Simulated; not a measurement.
# C7H12: a spread of methods and bases, part 2 of 2

Gaussian basis; the settings change from run to run. The steps go on from the part before.

### 8 wB97M-V/STO-3G

This run has charge +1, multiplicity 2.

Input file in.yaml:

```yaml
crystal:
  periodic: [false, false, false]
  atoms:
    - {symbol: C, position_ang: [0.715054, 2.164083, 2.268673]}
    - {symbol: C, position_ang: [0.824801, 1.959401, 1.090489]}
    - {symbol: C, position_ang: [0.931874, 1.700090, -0.335353]}
    - {symbol: C, position_ang: [-0.357293, 1.141125, -0.946555]}
    - {symbol: C, position_ang: [-0.845895, -0.151103, -0.310310]}
    - {symbol: C, position_ang: [0.121746, -1.317960, -0.430532]}
    - {symbol: C, position_ang: [-0.446569, -2.605873, 0.139718]}
    - {symbol: H, position_ang: [0.626340, 2.350222, 3.312537]}
    - {symbol: H, position_ang: [1.202508, 2.630116, -0.845511]}
    - {symbol: H, position_ang: [1.761767, 1.006947, -0.506875]}
    - {symbol: H, position_ang: [-1.138855, 1.902131, -0.865614]}
    - {symbol: H, position_ang: [-0.180089, 0.983057, -2.016047]}
    - {symbol: H, position_ang: [-1.798342, -0.429110, -0.775786]}
    - {symbol: H, position_ang: [-1.063661, 0.029661, 0.748330]}
    - {symbol: H, position_ang: [0.384222, -1.465169, -1.485418]}
    - {symbol: H, position_ang: [1.056468, -1.079240, 0.087642]}
    - {symbol: H, position_ang: [-0.690264, -2.489947, 1.199442]}
    - {symbol: H, position_ang: [-1.364933, -2.895264, -0.379048]}
    - {symbol: H, position_ang: [0.261132, -3.433176, 0.050230]}
basis:
  gaussian: {orbitals: STO-3G}
total_charge: 1
magnetization: {spin_polarized: true, initial_magnetization: 1}
hamiltonian: {xc: {name: wB97M-V}}
output: {forces: true}
```

On the command line:

```bash
$ dft run in.yaml --threads 2 --pin off --events-out ev --progress --plain --max-ram 32768MiB --backend cpu
```

The log of the run:

```text
Functional definition: wB97M-V
  name "wB97M-V"
  cite "Mardirossian & Head-Gordon, J. Chem. Phys. 144, 214110 (2016) doi:10.1063/1.4952647"
  cite "Becke, J. Chem. Phys. 107, 8554 (1997) doi:10.1063/1.475007"
  cite "Vydrov & Van Voorhis, J. Chem. Phys. 133, 244103 (2010) doi:10.1063/1.3521275"
  # Of w^i u^j: cxij and so on, Table III.
  parameter omega = 0.3/bohr
  parameter cx = 0.15
  parameter cx01 = 1.007
  parameter cx10 = 0.259
  parameter css00 = 0.443
  parameter css04 = -1.437
  parameter css10 = -4.535
  parameter css20 = -3.390
  parameter css43 = 4.278
  parameter cos00 = 1.000
  parameter cos10 = 1.358
  parameter cos20 = 2.924
  parameter cos21 = -8.812
  parameter cos60 = -1.390
  parameter cos61 = 9.142
  parameter b = 6.0
  parameter c = 0.01
  gx(w, u) = 1 - cx + cx01*u + cx10*w
  gss(w, u) = css00 + css04*u^4 + css10*w + css20*w^2 + css43*w^4*u^3
  gos(w, u) = cos00 + cos10*w + (cos20 + cos21*u)*w^2 + (cos60 + cos61*u)*w^6
  exchange = spin_sum(e_x_unif_sr(omega)*gx(b97_w, b97_u_x)) + cx*exact_x_sr(omega) + exact_x_lr(omega)
  correlation = spin_sum(e_c_pw_mod_same_spin*gss(b97_w, b97_u_same))
      + integral(e_c_pw_mod_opposite_spin*gos(b97_w_opposite, b97_u_opposite)) + vv10(b, c)
666 factors; integrals over basis functions are off by at most 5.0e-5 eV
262 factors; integrals over basis functions are off by at most 2.1e-6 eV
mean field evaluation 1: about -7352.3506 eV, gradient 1.0e1 eV
mean field evaluation 2: about -7353.1069 eV, gradient 5.4e0 eV
mean field evaluation 4: about -7353.2796 eV, gradient 6.7e-1 eV
mean field evaluation 8: about -7353.1359 eV, gradient 7.3e-2 eV
mean field evaluation 16: about -7353.1586 eV, gradient 4.8e-1 eV
mean field evaluation 32: about -7353.1927 eV, gradient 5.5e-6 eV
mean field -7353.19265193 eV, -270.2248457856 hartree, gradient 8.4e-8 eV, S^2 0.753472; 6 other end points of the search recorded, 0 dependent functions left out
the calculation of the forces begins
reference -7353.19268848 eV, -270.2248471285 hartree; 27, 26 occupied and 20, 21 virtual orbitals, 666 factors
Total energy: -7353.19268848 eV, -270.2248471285 hartree
Atom 0 at     0.715054     2.164083     2.268673 Å, force    -0.454150     0.875159     5.003811 eV/Å
Atom 1 at     0.824801     1.959401     1.090489 Å, force     0.552310    -1.206746    -6.497825 eV/Å
Atom 2 at     0.931874     1.700090    -0.335353 Å, force     1.767532     1.069960     0.870031 eV/Å
Atom 3 at    -0.357293     1.141125    -0.946555 Å, force    -2.180249    -0.629080    -1.244492 eV/Å
Atom 4 at    -0.845895    -0.151103    -0.310310 Å, force    -0.292299     0.131381     0.921618 eV/Å
Atom 5 at     0.121746    -1.317960    -0.430532 Å, force     0.904510    -0.332288    -0.588252 eV/Å
Atom 6 at    -0.446569    -2.605873     0.139718 Å, force    -0.479210    -0.698109     0.427241 eV/Å
Atom 7 at     0.626340     2.350222     3.312537 Å, force    -0.141676     0.287415     1.609454 eV/Å
Atom 8 at     1.202508     2.630116    -0.845511 Å, force    -0.160831     0.677839    -0.231544 eV/Å
Atom 9 at     1.761767     1.006947    -0.506875 Å, force     0.297732    -0.852021     0.032323 eV/Å
Atom 10 at    -1.138855     1.902131    -0.865614 Å, force    -0.112755     0.467312     0.116073 eV/Å
Atom 11 at    -0.180089     0.983057    -2.016047 Å, force     0.353317     0.053560    -0.252361 eV/Å
Atom 12 at    -1.798342    -0.429110    -0.775786 Å, force    -0.227818     0.023833    -0.407850 eV/Å
Atom 13 at    -1.063661     0.029661     0.748330 Å, force    -0.077529     0.030102     0.242662 eV/Å
Atom 14 at     0.384222    -1.465169    -1.485418 Å, force    -0.056070    -0.016898    -0.205448 eV/Å
Atom 15 at     1.056468    -1.079240     0.087642 Å, force     0.222978     0.132621     0.247189 eV/Å
Atom 16 at    -0.690264    -2.489947     1.199442 Å, force    -0.010846     0.052282     0.174869 eV/Å
Atom 17 at    -1.364933    -2.895264    -0.379048 Å, force    -0.107056    -0.002420    -0.138835 eV/Å
Atom 18 at     0.261132    -3.433176     0.050230 Å, force     0.202109    -0.063903    -0.078664 eV/Å
Dipole moment:     0.425725     1.273897     0.661779 e Å
```

Run time: 29 s. Hardware: 2 threads of AMD EPYC 7R13, shared host.

Largest force 6.632 eV/Å, ⟨S²⟩ 0.753.

### 9 B2PLYP/x2c-TZVPPall

Options: unrestricted orbitals, finite nuclei.

Edit in.yaml of step 8 so:

```diff
@@ -23,6 +23,4 @@
 basis:
-  gaussian: {orbitals: STO-3G}
-total_charge: 1
-magnetization: {spin_polarized: true, initial_magnetization: 1}
-hamiltonian: {xc: {name: wB97M-V}}
-output: {forces: true}
+  gaussian: {orbitals: x2c-TZVPPall, nuclear_model: gaussian}
+magnetization: {spin_polarized: true, initial_magnetization: 0}
+hamiltonian: {xc: {name: B2PLYP}}
```

On the command line:

```bash
$ dft run in.yaml --threads 2 --pin off --events-out ev --progress --plain --max-ram 32768MiB --backend cuda --devices 0, --max-vram 18GiB
```

The log of the run (excerpt; [...] marks lines left out):

```text
Functional definition: B2PLYP
  name "B2PLYP"
  cite "Grimme, J. Chem. Phys. 124, 034108 (2006) doi:10.1063/1.2148954"
  cite "Becke, Phys. Rev. A 38, 3098 (1988) doi:10.1103/PhysRevA.38.3098"
  cite "Lee, Yang & Parr, Phys. Rev. B 37, 785 (1988) doi:10.1103/PhysRevB.37.785"
[...]
2240 factors; integrals over basis functions are off by at most 1.2e-3 eV
[...]
mean field -7441.36048429 eV, -273.4649538625 hartree, gradient 2.6e-6 eV, S^2 0.000000; 0 other end points of the search recorded, 0 dependent functions left out
7 core orbitals not correlated: weight in the atoms' cores, before any rotation towards them, 1.000 or more for the frozen orbitals, at most 0.000 for the correlated occupied ones
reference -7441.36070815 eV, -273.4649620892 hartree; 20, 20 occupied and 358, 358 virtual orbitals, 2240 factors
second order -38.94929027 eV of doubles, -0.00000000 eV of singles
Total energy: -7451.87701653 eV, -273.8514292937 hartree
Relativity: scalar
```

Run time: 12 s. Hardware: 1 × H100 (card shared with other runs) with 2 threads of AMD EPYC 7R13, shared host; peak host memory 1.9 GiB.

⟨S²⟩ 0.000.

### 10 PBE0/def2-mTZVP

Options: D3(BJ) with three-body dispersion, high accuracy.

Edit in.yaml of step 9 so:

```diff
@@ -23,4 +23,5 @@
 basis:
-  gaussian: {orbitals: x2c-TZVPPall, nuclear_model: gaussian}
-magnetization: {spin_polarized: true, initial_magnetization: 0}
-hamiltonian: {xc: {name: B2PLYP}}
+  gaussian: {orbitals: def2-mTZVP}
+hamiltonian: {xc: {name: PBE0}, dispersion: d3bjatm}
+accuracy: high
+output: {forces: true}
```

On the command line:

```bash
$ dft run in.yaml --threads 2 --pin off --events-out ev --progress --plain --max-ram 32768MiB --backend cpu
```

The log of the run (excerpt; [...] marks lines left out):

```text
Functional definition: PBE0
  name "PBE0"
  cite "Adamo & Barone, J. Chem. Phys. 110, 6158 (1999) doi:10.1063/1.478522"
  cite "Perdew, Burke & Ernzerhof, Phys. Rev. Lett. 77, 3865 (1996) doi:10.1103/PhysRevLett.77.3865"
  parent pbe
[...]
3712 factors; integrals over basis functions are off by at most 2.3e-8 eV
[...]
mean field -7445.93547140 eV, -273.6330815376 hartree, gradient 1.9e-8 eV, S^2 0.000000; 0 other end points of the search recorded, 0 dependent functions left out
[...]
reference -7445.93547510 eV, -273.6330816737 hartree; 27, 27 occupied and 142, 142 virtual orbitals, 3712 factors
Total energy: -7446.30272756 eV, -273.6465779524 hartree
Atom 0 at     0.715054     2.164083     2.268673 Å, force    -0.001276     0.009823     0.040180 eV/Å
Atom 1 at     0.824801     1.959401     1.090489 Å, force     0.005287    -0.016438    -0.055275 eV/Å
[...]
Atom 9 at     1.761767     1.006947    -0.506875 Å, force    -0.005657     0.013620    -0.009276 eV/Å
Atom 10 at    -1.138855     1.902131    -0.865614 Å, force    -0.000912    -0.001640    -0.008792 eV/Å
Atom 11 at    -0.180089     0.983057    -2.016047 Å, force    -0.003719     0.003998    -0.001921 eV/Å
Atom 12 at    -1.798342    -0.429110    -0.775786 Å, force    -0.004452     0.002862     0.003346 eV/Å
Atom 13 at    -1.063661     0.029661     0.748330 Å, force    -0.005550    -0.002641    -0.010538 eV/Å
Atom 14 at     0.384222    -1.465169    -1.485418 Å, force     0.004378    -0.001506    -0.000182 eV/Å
Atom 15 at     1.056468    -1.079240     0.087642 Å, force    -0.004219    -0.004068    -0.000446 eV/Å
Atom 16 at    -0.690264    -2.489947     1.199442 Å, force     0.000432    -0.005871    -0.002394 eV/Å
Atom 17 at    -1.364933    -2.895264    -0.379048 Å, force     0.002431    -0.006631     0.002788 eV/Å
Atom 18 at     0.261132    -3.433176     0.050230 Å, force    -0.001037    -0.003741     0.001316 eV/Å
Dipole moment:    -0.015768    -0.043980    -0.146378 e Å
```

Wall time 18 s (2 threads of AMD EPYC 7R13, shared host); peak memory 0.98 GiB.

Largest force 0.058 eV/Å, dipole 0.74 D.

### 11 The runs in one table

| level | charge | multiplicity | geometry | functions | energy (eV) | time |
| --- | --- | --- | --- | --- | --- | --- |
| SVWN5/def2-mTZVP | 1 | 2 | relaxed | 169 | -7375.378 | 9.5 s |
| SVWN5/aug-cc-pVDZ | 0 | 1 | relaxed | 269 | -7383.068 | 3.9 s |
| PBE0-DH/def2-TZVP | 0 | 1 | relaxed | 289 | -7446.983 | 9.5 s |
| revPBE0/x2c-TZVPPall | -1 | 2 | scaled | 385 | -7449.039 | 23 s |
| B3LYP5/cc-pVDZ | 0 | 1 | relaxed | 158 | -7448.235 | 4.7 s |
| RPBE/cc-pVTZ | -1 | 2 | relaxed | 378 | -7455.767 | 15 s |
| wB97M-V/STO-3G | 1 | 2 | relaxed | 47 | -7353.193 | 29 s |
| B2PLYP/x2c-TZVPPall | 0 | 1 | relaxed | 385 | -7451.877 | 12 s |
| PBE0/def2-mTZVP | 0 | 1 | relaxed | 169 | -7446.303 | 18 s |

### 12 Outcome

The summary covers parts 1 to 2.

| quantity | value |
| --- | --- |
| runs | 9 |
| quickest | SVWN5/aug-cc-pVDZ, 3.9 s |
| slowest | wB97M-V/STO-3G, 29 s |
| spread of total energies, same state and geometry | 68.8 eV |
| dipole, same state and geometry | 0.65 to 0.74 D |

In words: Run time spans a factor of 7, from SVWN5/aug-cc-pVDZ to wB97M-V/STO-3G. The jobs differ in tasks and options as well as level. Total energies at one charge and spin differ by 69 eV between levels, so only differences within one level mean anything. At the PBE0-D4/def2-TZVP geometry and in the same state, runs without warnings or point charges leave forces up to 1.05 eV/Å (B3LYP5/cc-pVDZ).
